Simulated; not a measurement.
# SiO2 (Quartz): a point defect seen from the nuclei (La on a Si site)

How do the nuclei near a point defect see it? The defect is La on a Si site in SiO2 (Quartz) (cell charge -1), first unrelaxed. The cell is a supercell built from a structure deposited in the COD. Planned: a single point, then a relaxation, then a check of preconditioner.

Method: DFT, PBE, plane-wave PAW, default files, scalar-relativistic, as far as a step names no other.

### Step 1. The starting structure

It takes space group C2 (No. 5, monoclinic). The conventional cell has a = 8.514 Å, b = 14.747 Å, c = 10.818 Å, α = 90.00°, β = 90.00°, γ = 90.00°. La (site symmetry 2) has 4 O at 1.61 Å as nearest neighbours. Si (site symmetry 2) has 4 O at 1.61 Å as nearest neighbours. Si (site symmetry 1) has 4 O at 1.61 Å as nearest neighbours. Only part of the 30 independent sites is listed.

Coordinates:

```xyz
54
Lattice="7.3737 4.2572 0.0000 -7.3737 4.2572 0.0000 0.0000 0.0000 10.8182" Properties=species:S:1:pos:R:3 pbc="T T T"
La   -4.7669    4.2572    1.8030
Si   -4.7669    4.2572    7.2121
Si    0.1489    4.2572    1.8030
Si    0.1489    4.2572    7.2121
Si    5.0647    4.2572    1.8030
Si    5.0647    4.2572    7.2121
Si   -1.3034    2.2576    3.6061
Si   -1.3034    2.2576    9.0152
Si    3.6124    2.2576    3.6061
Si    3.6124    2.2576    9.0152
Si    1.1545    6.5148    3.6061
Si    1.1545    6.5148    9.0152
Si    1.1545    1.9996    0.0000
Si    1.1545    1.9996    5.4091
Si   -1.3034    6.2568    0.0000
Si   -1.3034    6.2568    5.4091
Si    3.6124    6.2568    0.0000
Si    3.6124    6.2568    5.4091
O    -0.2994    1.7633    4.7654
O    -0.2994    1.7633   10.1745
O    -2.7573    6.0205    4.7654
O    -2.7573    6.0205   10.1745
O     2.1585    6.0205    4.7654
O     2.1585    6.0205   10.1745
O     1.0805    3.1163    1.1594
O     1.0805    3.1163    6.5685
O    -1.3774    7.3735    1.1594
O    -1.3774    7.3735    6.5685
O    -3.8353    3.1163    1.1594
O    -3.8353    3.1163    6.5685
O    -0.7811    3.6348    2.9624
O    -0.7811    3.6348    8.3715
O     4.1347    3.6348    2.9624
O     4.1347    3.6348    8.3715
O    -5.6969    3.6348    2.9624
O    -5.6969    3.6348    8.3715
O    -5.6969    4.8796    0.6437
O    -5.6969    4.8796    6.0528
O    -0.7811    4.8796    0.6437
O    -0.7811    4.8796    6.0528
O     4.1347    4.8796    0.6437
O     4.1347    4.8796    6.0528
O     2.1585    2.4939    4.2497
O     2.1585    2.4939    9.6588
O    -0.2994    6.7511    4.2497
O    -0.2994    6.7511    9.6588
O    -2.7573    2.4939    4.2497
O    -2.7573    2.4939    9.6588
O    -3.8353    5.3981    2.4467
O    -3.8353    5.3981    7.8558
O     1.0805    5.3981    2.4467
O     1.0805    5.3981    7.8558
O    -1.3774    1.1409    2.4467
O    -1.3774    1.1409    7.8558
```

Atom 1 of the input is the impurity.

### Step 2. Single point at the given positions

File input.yaml:

```yaml
crystal:
  lattice:
    - [7.3737, 4.2572076799, 0.0]
    - [-7.3737, 4.2572076799, 0.0]
    - [0.0, 0.0, 10.8182]
  atoms:
    - { symbol: La, position: [0.1767666667, 0.8232333333, 0.1666666666] }
    - { symbol: Si, position: [0.1767666667, 0.8232333333, 0.6666666666] }
    - { symbol: Si, position: [0.5101, 0.4899, 0.1666666666] }
    - { symbol: Si, position: [0.5101, 0.4899, 0.6666666666] }
    - { symbol: Si, position: [0.8434333333, 0.1565666667, 0.1666666666] }
    - { symbol: Si, position: [0.8434333333, 0.1565666667, 0.6666666666] }
    - { symbol: Si, position: [0.1767666667, 0.3535333333, 0.3333333334] }
    - { symbol: Si, position: [0.1767666667, 0.3535333333, 0.8333333334] }
    - { symbol: Si, position: [0.5101, 0.0202, 0.3333333334] }
    - { symbol: Si, position: [0.5101, 0.0202, 0.8333333334] }
    - { symbol: Si, position: [0.8434333333, 0.6868666667, 0.3333333334] }
    - { symbol: Si, position: [0.8434333333, 0.6868666667, 0.8333333334] }
    - { symbol: Si, position: [0.3131333333, 0.1565666667, 0.0] }
    - { symbol: Si, position: [0.3131333333, 0.1565666667, 0.5] }
    - { symbol: Si, position: [0.6464666667, 0.8232333333, 0.0] }
    - { symbol: Si, position: [0.6464666667, 0.8232333333, 0.5] }
    - { symbol: Si, position: [0.9798, 0.4899, 0.0] }
    - { symbol: Si, position: [0.9798, 0.4899, 0.5] }
    - { symbol: O, position: [0.1868, 0.2274, 0.4405] }
    - { symbol: O, position: [0.1868, 0.2274, 0.9405] }
    - { symbol: O, position: [0.5201333333, 0.8940666667, 0.4405] }
    - { symbol: O, position: [0.5201333333, 0.8940666667, 0.9405] }
    - { symbol: O, position: [0.8534666667, 0.5607333333, 0.4405] }
    - { symbol: O, position: [0.8534666667, 0.5607333333, 0.9405] }
    - { symbol: O, position: [0.4392666667, 0.2927333333, 0.1071666666] }
    - { symbol: O, position: [0.4392666667, 0.2927333333, 0.6071666666] }
    - { symbol: O, position: [0.7726, 0.9594, 0.1071666666] }
    - { symbol: O, position: [0.7726, 0.9594, 0.6071666666] }
    - { symbol: O, position: [0.1059333333, 0.6260666667, 0.1071666666] }
    - { symbol: O, position: [0.1059333333, 0.6260666667, 0.6071666666] }
    - { symbol: O, position: [0.3739333333, 0.4798666667, 0.2738333334] }
    - { symbol: O, position: [0.3739333333, 0.4798666667, 0.7738333334] }
    - { symbol: O, position: [0.7072666667, 0.1465333333, 0.2738333334] }
    - { symbol: O, position: [0.7072666667, 0.1465333333, 0.7738333334] }
    - { symbol: O, position: [0.0406, 0.8132, 0.2738333334] }
    - { symbol: O, position: [0.0406, 0.8132, 0.7738333334] }
    - { symbol: O, position: [0.1868, 0.9594, 0.0595] }
    - { symbol: O, position: [0.1868, 0.9594, 0.5595] }
    - { symbol: O, position: [0.5201333333, 0.6260666667, 0.0595] }
    - { symbol: O, position: [0.5201333333, 0.6260666667, 0.5595] }
    - { symbol: O, position: [0.8534666667, 0.2927333333, 0.0595] }
    - { symbol: O, position: [0.8534666667, 0.2927333333, 0.5595] }
    - { symbol: O, position: [0.4392666667, 0.1465333333, 0.3928333334] }
    - { symbol: O, position: [0.4392666667, 0.1465333333, 0.8928333334] }
    - { symbol: O, position: [0.7726, 0.8132, 0.3928333334] }
    - { symbol: O, position: [0.7726, 0.8132, 0.8928333334] }
    - { symbol: O, position: [0.1059333333, 0.4798666667, 0.3928333334] }
    - { symbol: O, position: [0.1059333333, 0.4798666667, 0.8928333334] }
    - { symbol: O, position: [0.3739333333, 0.8940666667, 0.2261666666] }
    - { symbol: O, position: [0.3739333333, 0.8940666667, 0.7261666666] }
    - { symbol: O, position: [0.7072666667, 0.5607333333, 0.2261666666] }
    - { symbol: O, position: [0.7072666667, 0.5607333333, 0.7261666666] }
    - { symbol: O, position: [0.0406, 0.2274, 0.2261666666] }
    - { symbol: O, position: [0.0406, 0.2274, 0.7261666666] }
total_charge: -1
kpoints:
  mp_grid: { grid: [3, 3, 2] }
scf:
  occupations: { method: fermi_dirac, width: 0.01 }
hamiltonian:
  xc: pbe
  pseudopotentials: { kind: paw }
output:
  forces: true
  stress: true
  populations: true
  efg:
    quadrupole_moments_barn: { La: 0.206, O: -0.02558 }
    contact_densities: true
```

Launch:

```bash
> dft run input.yaml --threads 1 --pin off --max-ram 3072MiB --backend cpu --events-out ev --progress --plain --runs-dir out
```

Standard output:

```text
Warning: RAYON_NUM_THREADS=1 ignored (pool sized by the plan → 1); use --threads N
La: projections on atomic orbitals take those of the free atom [Kr 4d10] 4f0 5s2 5p6 5d1 6s2, of charge +0.00 (hamiltonian.pseudopotentials.projection_atoms); the dataset's partial waves leave at most 1.9e-5 of an orbital's norm unspanned inside its sphere
La: output.efg is read without spin–orbit coupling, which moves field gradients at and beside such atoms by some per cent and up to a factor of two; PAW files take it under magnetization.noncollinear and magnetization.spin_orbit
Engine: dft, x86_64-unknown-linux-gnu
Pseudopotentials: kind: paw
Pseudopotential: La, paw, valence charge 11, recommended cutoff 420 eV (normal), La.paw
Pseudopotential: Si, paw, valence charge 4, recommended cutoff 420 eV (normal), Si.paw
Pseudopotential: O, paw, valence charge 6, recommended cutoff 420 eV (normal), O.paw
Functional definition: PBE
  parameter kappa = 0.804
  parameter beta = 0.06672455060314922
  exchange = pbe_x(kappa = kappa, mu = beta*pi^2/3)
  correlation = pbe_c(beta = beta)
Crystal: 54 atoms, lattice volume = 679.196 Å³
Basis set: ecut = 420 eV, 13303 PW (Γ), exchange–correlation on 120×120×150 points (8 copies of the dense FFT grid, shifted against one another)
Bands: 202, of which v1, the nominal top of the filled ones, is band 148 counted from 1 (147 counted from 0)
Symmetry: 2 space group operations
Space group: C2 (ITA 5), of the structure as read, at distance tolerance 8.8e-5 Å
k-points: 8 of 18 (time reversal used)
Non-local potential: La, projectors of the file, l = 0: 3, l = 1: 2, l = 2: 2, l = 3: 3
Non-local potential: Si, projectors of the file, l = 0: 2, l = 1: 2, l = 2: 2
Non-local potential: O, projectors of the file, l = 0: 2, l = 1: 2, l = 2: 1
PAW form: soft (Blöchl's): semilocal exchange-correlation on the pseudo side does not see the compensation charge
PAW one-centre angular grid: La, 590 points (default); XC on 64 Gauss nodes
PAW one-centre angular grid: Si, 110 points (default); XC on 64 Gauss nodes
PAW one-centre angular grid: O, 110 points (default); XC on 64 Gauss nodes
Initial density: superposition of atomic densities (neutral atoms scaled as one to the charged cell's electrons: chi_scale 0, normalization atom), corrected by the library's trained network
Initial wavefunctions: pseudopotential atomic-orbital guess
Functional: x = pbe(κ = 0.804, μ = 0.2195149727645171), c = pbe(β = 0.06672455060314922)
SCF iter   1: F=—  HF=-37513.869103 eV  |F-HF|=—  |Δ(HF+E_count)|=         —  Δρ=4.50e-2  dr2=2.67e1  ethr=1.77e-3  ⟨swp⟩=6.6  Hψ=7878  notcnv=0  defer=195
preconditioner: auto → LDOS  [insulator: Δε(μ)=0.041 eV  Ē_g=16.619 eV  σ=0.010 eV  W_gap=0.71  n_scr=158 (ndim 8)  ℏωp=24.4 eV  f_vac=0.136  D(μ)=11.86/eV (n_scr^D=60)  ε∞_Penn≈3.1  β→1.0]
SCF iter   2: F=—  HF=-37512.667747 eV  |F-HF|=—  |Δ(HF+E_count)|=    1.20e0  Δρ=2.42e-2  dr2=3.86e0  ethr=1.77e-3  ⟨swp⟩=3.0  Hψ=3176  notcnv=0  defer=380
SCF iter   3: F=—  HF=-37512.776667 eV  |F-HF|=—  |Δ(HF+E_count)|=   1.09e-1  Δρ=2.32e-2  dr2=4.17e0  ethr=1.30e-3  ⟨swp⟩=3.0  Hψ=3153  notcnv=0  defer=379
[... 11 lines left out ...]
SCF iter  15: F=—  HF=-37511.788101 eV  |F-HF|=—  |Δ(HF+E_count)|=   2.80e-7  Δρ=7.61e-6  dr2=5.44e-7  ethr=5.65e-10  ⟨swp⟩=2.1  Hψ=2133  notcnv=0  defer=383
SCF iter  16: F=—  HF=-37511.788101 eV  |F-HF|=—  |Δ(HF+E_count)|=   1.08e-7  Δρ=4.25e-6  dr2=1.45e-7  ethr=1.84e-10  ⟨swp⟩=2.0  Hψ=2244  notcnv=0  defer=383
SCF iter  17: F=-37511.788101 eV  HF=-37511.788101 eV  |F-HF|=1.41e-8  |Δ(HF+E_count)|=   3.42e-8  Δρ=1.72e-6  dr2=1.93e-8  ethr=3.38e-11  ⟨swp⟩=16.2  Hψ=10107  notcnv=0
SCF 1 converged in 17 iterations: F = -37511.788101 eV  dr2 = 1.93e-8
SCF converged after 17 iterations
Free energy (F): -37511.788101 eV
Harris-Foulkes:  -37511.788101 eV  (|F-HF|=1.41e-8)
Internal energy: -37511.788100 eV  (E = F + TS)
E sigma→0 (E₀):  -37511.788100 eV
Entropy (-TS):   -0.000001 eV (-0.000 meV/atom)
Fermi energy:    8.790023 eV
--- Per-component energies (eV) ---
[... 71 lines left out ...]
            electrostatic potential = -619.596937 V   contact ρ = 2153.577124 e/Å³
  atom  29  O  V_zz =    +6.795992   η = 0.0851   by run symmetry: allowed   C_q = -4.2035 MHz
            electrostatic potential = -622.578040 V   contact ρ = 2161.389376 e/Å³
  atom  30  O  V_zz =    +9.190566   η = 0.1816   by run symmetry: allowed   C_q = -5.6846 MHz
            electrostatic potential = -619.536435 V   contact ρ = 2153.513670 e/Å³
  atom  31  O  V_zz =    +9.215153   η = 0.1817   by run symmetry: allowed   C_q = -5.6998 MHz
            electrostatic potential = -619.763859 V   contact ρ = 2153.532986 e/Å³
  atom  32  O  V_zz =    +9.019219   η = 0.2116   by run symmetry: allowed   C_q = -5.5786 MHz
            electrostatic potential = -619.595701 V   contact ρ = 2153.621768 e/Å³
  atom  33  O  V_zz =    +9.160396   η = 0.1154   by run symmetry: allowed   C_q = -5.6659 MHz
            electrostatic potential = -620.217726 V   contact ρ = 2153.679938 e/Å³
  atom  34  O  V_zz =    +9.082515   η = 0.1939   by run symmetry: allowed   C_q = -5.6177 MHz
            electrostatic potential = -619.547510 V   contact ρ = 2153.607131 e/Å³
  atom  35  O  V_zz =    +7.022955   η = 0.0239   by run symmetry: allowed   C_q = -4.3438 MHz
            electrostatic potential = -622.558723 V   contact ρ = 2161.409632 e/Å³
  atom  36  O  V_zz =    +9.199458   η = 0.1830   by run symmetry: allowed   C_q = -5.6901 MHz
            electrostatic potential = -619.590045 V   contact ρ = 2153.607549 e/Å³
  atom  37  O  V_zz =    +7.022955   η = 0.0239   by run symmetry: allowed   C_q = -4.3438 MHz
            electrostatic potential = -622.558723 V   contact ρ = 2161.409632 e/Å³
  atom  38  O  V_zz =    +9.199458   η = 0.1830   by run symmetry: allowed   C_q = -5.6901 MHz
            electrostatic potential = -619.590045 V   contact ρ = 2153.607549 e/Å³
  atom  39  O  V_zz =    +9.215153   η = 0.1817   by run symmetry: allowed   C_q = -5.6998 MHz
            electrostatic potential = -619.763859 V   contact ρ = 2153.532986 e/Å³
  atom  40  O  V_zz =    +9.019219   η = 0.2116   by run symmetry: allowed   C_q = -5.5786 MHz
            electrostatic potential = -619.595701 V   contact ρ = 2153.621768 e/Å³
  atom  41  O  V_zz =    +9.160396   η = 0.1154   by run symmetry: allowed   C_q = -5.6659 MHz
            electrostatic potential = -620.217726 V   contact ρ = 2153.679938 e/Å³
  atom  42  O  V_zz =    +9.082515   η = 0.1939   by run symmetry: allowed   C_q = -5.6177 MHz
            electrostatic potential = -619.547510 V   contact ρ = 2153.607131 e/Å³
  atom  43  O  V_zz =    +8.875613   η = 0.1763   by run symmetry: allowed   C_q = -5.4898 MHz
            electrostatic potential = -619.863799 V   contact ρ = 2153.660802 e/Å³
  atom  44  O  V_zz =    +9.100920   η = 0.1624   by run symmetry: allowed   C_q = -5.6291 MHz
            electrostatic potential = -619.957660 V   contact ρ = 2153.657581 e/Å³
  atom  45  O  V_zz =    +8.597615   η = 0.2483   by run symmetry: allowed   C_q = -5.3178 MHz
            electrostatic potential = -620.138304 V   contact ρ = 2154.179771 e/Å³
  atom  46  O  V_zz =    +9.181708   η = 0.1990   by run symmetry: allowed   C_q = -5.6791 MHz
            electrostatic potential = -619.617627 V   contact ρ = 2153.526644 e/Å³
  atom  47  O  V_zz =    +9.142123   η = 0.1993   by run symmetry: allowed   C_q = -5.6546 MHz
            electrostatic potential = -619.670520 V   contact ρ = 2153.599122 e/Å³
  atom  48  O  V_zz =    +8.882315   η = 0.2134   by run symmetry: allowed   C_q = -5.4939 MHz
            electrostatic potential = -620.063099 V   contact ρ = 2153.851592 e/Å³
  atom  49  O  V_zz =    +6.795992   η = 0.0851   by run symmetry: allowed   C_q = -4.2035 MHz
            electrostatic potential = -622.578040 V   contact ρ = 2161.389376 e/Å³
  atom  50  O  V_zz =    +9.190566   η = 0.1816   by run symmetry: allowed   C_q = -5.6846 MHz
            electrostatic potential = -619.536435 V   contact ρ = 2153.513670 e/Å³
  atom  51  O  V_zz =    +8.842915   η = 0.1964   by run symmetry: allowed   C_q = -5.4695 MHz
            electrostatic potential = -619.995042 V   contact ρ = 2153.718314 e/Å³
  atom  52  O  V_zz =    +9.124021   η = 0.2029   by run symmetry: allowed   C_q = -5.6434 MHz
            electrostatic potential = -619.514008 V   contact ρ = 2153.558998 e/Å³
  atom  53  O  V_zz =    +9.283852   η = 0.2016   by run symmetry: allowed   C_q = -5.7423 MHz
            electrostatic potential = -619.883848 V   contact ρ = 2153.554166 e/Å³
  atom  54  O  V_zz =    +9.094366   η = 0.1811   by run symmetry: allowed   C_q = -5.6251 MHz
            electrostatic potential = -619.596937 V   contact ρ = 2153.577124 e/Å³
--- Band table (eV; the first three rows and the last of 8) ---
[... 4 lines left out ...]
--- Löwdin populations: 54 sites ---
  site symbol       q [e]
[... 54 lines left out ...]
  spilling = 0.013222 (of n_electrons = 296.000000)
```

It took 3.3 min on 1 thread of Intel Xeon Platinum 8488C (Sapphire Rapids), shared host; peak memory 1.7 GiB.

State: gap on the mesh 0.21 eV, largest force 31.243 eV/Å, pressure 24.4 GPa.

Like atoms gathered into sites: 13 of 30, those nearest the defect, the farthest of each element and the two largest gradients.

| site | atoms | distance from the defect (Å) | V_zz (10²¹ V/m²) | η | C_Q (MHz) |
| --- | --- | --- | --- | --- | --- |
| La | 1 | 0.00 | 8.12 | 0.24 | 40.4 (¹³⁹La) |
| O29 | 29, 49 | 1.61 | 6.80 | 0.09 | -4.20 (¹⁷O) |
| O35 | 35, 37 | 1.61 | 7.02 | 0.02 | -4.34 (¹⁷O) |
| Si9 | 9, 17 | 3.06 | -1.17 | 0.98 | – |
| Si11 | 11, 13 | 3.06 | -1.46 | 0.21 | – |
| O24 | 24, 43 | 3.52 | 8.88 | 0.18 | -5.49 (¹⁷O) |
| O25 | 25, 51 | 3.53 | 8.84 | 0.20 | -5.47 (¹⁷O) |
| O22 | 22, 47 | 3.62 | 9.14 | 0.20 | -5.65 (¹⁷O) |
| O23 | 23, 44 | 3.90 | 9.10 | 0.16 | -5.63 (¹⁷O) |
| O27 | 27, 53 | 4.19 | 9.28 | 0.20 | -5.74 (¹⁷O) |
| O31 | 31, 39 | 4.20 | 9.22 | 0.18 | -5.70 (¹⁷O) |
| O28 | 28, 54 | 6.32 | 9.09 | 0.18 | -5.63 (¹⁷O) |
| Si4 | 4 | 7.31 | 0.81 | 0.46 | – |

V_zz is the principal component of the electric field gradient with the largest magnitude, η = (V_xx − V_yy)/V_zz and C_Q = eQV_zz/h. Nuclear quadrupole moments: year-2017 set (Pyykkö). A dash under C_Q marks elements without a common quadrupolar isotope.

Direction of the V_zz axis (Cartesian unit vector):

| site | atom | x | y | z |
| --- | --- | --- | --- | --- |
| La | 1 | 0.00 | 0.82 | 0.58 |
| Si2 | 2 | 1.00 | 0.00 | 0.00 |
| Si4 | 4 | 1.00 | 0.00 | 0.00 |
| Si5 | 5 | 1.00 | 0.00 | 0.00 |
| Si6 | 6 | 1.00 | 0.00 | 0.00 |
| Si7 | 7 | -0.56 | 0.82 | -0.09 |
| Si8 | 8 | -0.29 | 0.95 | 0.12 |
| Si10 | 10 | -0.38 | 0.92 | 0.00 |

[end of part 1 of 3]
